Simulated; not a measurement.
**Y5Sn3: one candidate structure**

Where does Y5Sn3 go from the start given, structure reported for this formula (P6_3/mcm, No. 193)?

Computed with an electronic-structure code (DFT PBE, scalar-relativistic, plane waves, PAW, unless a step's input says otherwise).

## (1) Starting point

Symmetry: P6_3/mcm, No. 193, hexagonal system. Conventional cell: a = 8.902 Å, b = 8.902 Å, c = 6.536 Å, α = 90.00°, β = 90.00°, γ = 120.00°. Y (site symmetry m2m) is surrounded by 5 Sn at 3.05 to 3.50 Å. Y (site symmetry 32) has 6 Sn at 3.20 Å and 2 Y at 3.27 Å as nearest neighbours. Sn (site symmetry m2m) is surrounded by 9 Y at 3.05 to 3.50 Å.

Coordinates:

```
Y Sn
1.0
     8.90200    0.00000    0.00000
    -4.45100    7.70936    0.00000
     0.00000    0.00000    6.53600
Y Sn
10 6
Direct
  0.25000 0.00000 0.25000
  0.25000 0.25000 0.75000
  0.00000 0.25000 0.25000
  0.75000 0.00000 0.75000
  0.75000 0.75000 0.25000
  0.00000 0.75000 0.75000
  0.33333 0.66667 0.00000
  0.66667 0.33333 0.50000
  0.66667 0.33333 0.00000
  0.33333 0.66667 0.50000
  0.61000 0.00000 0.25000
  0.61000 0.61000 0.75000
  0.00000 0.61000 0.25000
  0.39000 0.00000 0.75000
  0.39000 0.39000 0.25000
  0.00000 0.39000 0.75000
```

## (2) Quick check of gap, pressure and forces

The input, input.yaml:

```yaml
crystal:
  lattice:
    - [8.9020008035, 0.0, 0.0]
    - [-4.4510004017, 7.7093588403, 0.0]
    - [0.0, 0.0, 6.536]
  atoms:
    - { symbol: "Y", position: [0.25, 0.0, 0.25] }
    - { symbol: "Y", position: [0.25, 0.25, 0.75] }
    - { symbol: "Y", position: [0.0, 0.25, 0.25] }
    - { symbol: "Y", position: [0.75, 0.0, 0.75] }
    - { symbol: "Y", position: [0.75, 0.75, 0.25] }
    - { symbol: "Y", position: [0.0, 0.75, 0.75] }
    - { symbol: "Y", position: [0.3333333333, 0.6666666667, 0.0] }
    - { symbol: "Y", position: [0.6666666667, 0.3333333333, 0.5] }
    - { symbol: "Y", position: [0.6666666667, 0.3333333333, 0.0] }
    - { symbol: "Y", position: [0.3333333333, 0.6666666667, 0.5] }
    - { symbol: Sn, position: [0.61, 0.0, 0.25] }
    - { symbol: Sn, position: [0.61, 0.61, 0.75] }
    - { symbol: Sn, position: [0.0, 0.61, 0.25] }
    - { symbol: Sn, position: [0.39, 0.0, 0.75] }
    - { symbol: Sn, position: [0.39, 0.39, 0.25] }
    - { symbol: Sn, position: [0.0, 0.39, 0.75] }
basis:
  ecutwfc: 420
kpoints:
  mp_grid: { grid: [3, 3, 4] }
hamiltonian:
  xc: pbe
scf:
  occupations: { method: gaussian, width: 0.1 }
  lower_state_search: "off"
output:
  forces: true
  stress: true
  eigenvalues: true
```

Started as:

```console
$ dft run input.yaml --threads 1 --pin off --max-ram 2560MiB --backend cpu --events-out ev --progress --plain --runs-dir out
```

Log, cut to the lines that bear on the results:

```text
Warning: RAYON_NUM_THREADS=1 ignored (pool sized by the plan → 1); use --threads N
[...]
Pseudopotentials: kind: paw
Pseudopotential: Y, paw, valence charge 11, recommended cutoff 420 eV (normal), Y.paw
Pseudopotential: Sn, paw, valence charge 14, recommended cutoff 420 eV (normal), Sn.paw
Functional definition: PBE
[...]
Crystal: 16 atoms, lattice volume = 448.557 Å³
Basis set: ecut = 420 eV, 8751 PW (Γ), exchange–correlation on 120×120×90 points (8 copies of the dense FFT grid, shifted against one another)
Bands: 117, of which v1, the nominal top of the filled ones, is band 97 counted from 1 (96 counted from 0)
Symmetry: 24 space group operations
Space group: P63/mcm (ITA 193), of the structure as read, at distance tolerance 7.7e-5 Å
[...]
Entropy (-TS):   -0.052380 eV (-3.274 meV/atom)
Fermi energy:    10.848819 eV
[...]
--- Forces (eV/Å), atoms counted from 1 ---
  atom   1  Y     -0.44633976     0.00000000     0.00000000
  atom   2  Y     -0.22316988    -0.38654157     0.00000000
  atom   3  Y      0.22316988    -0.38654157     0.00000000
  atom   4  Y      0.44633976    -0.00000000     0.00000000
  atom   5  Y      0.22316988     0.38654157     0.00000000
  atom   6  Y     -0.22316988     0.38654157     0.00000000
  atom   7  Y      0.00000000     0.00000000     0.00000000
  atom   8  Y     -0.00000000    -0.00000000     0.00000000
[...]
--- Stress (GPa, compression-positive) ---
        2.355665      -0.000000      -0.000000
       -0.000000       2.355665       0.000000
       -0.000000       0.000000       1.265285
  P = ⅓ Tr σ = 1.9922 GPa (19.922 kbar)
--- Band table (eV; the first three rows and the last of 9) ---
[...]
```

Wall time 14 s (1 thread of Intel Xeon 6975P-C (Granite Rapids), shared host); peak memory 0.92 GiB.

Read-out: pressure 2.0 GPa, largest force 0.45 eV/Å, gap on this mesh none (metal). Stress or forces are large, so a loose relaxation on a coarse mesh comes first.

(Continued in part 2 of 4.)
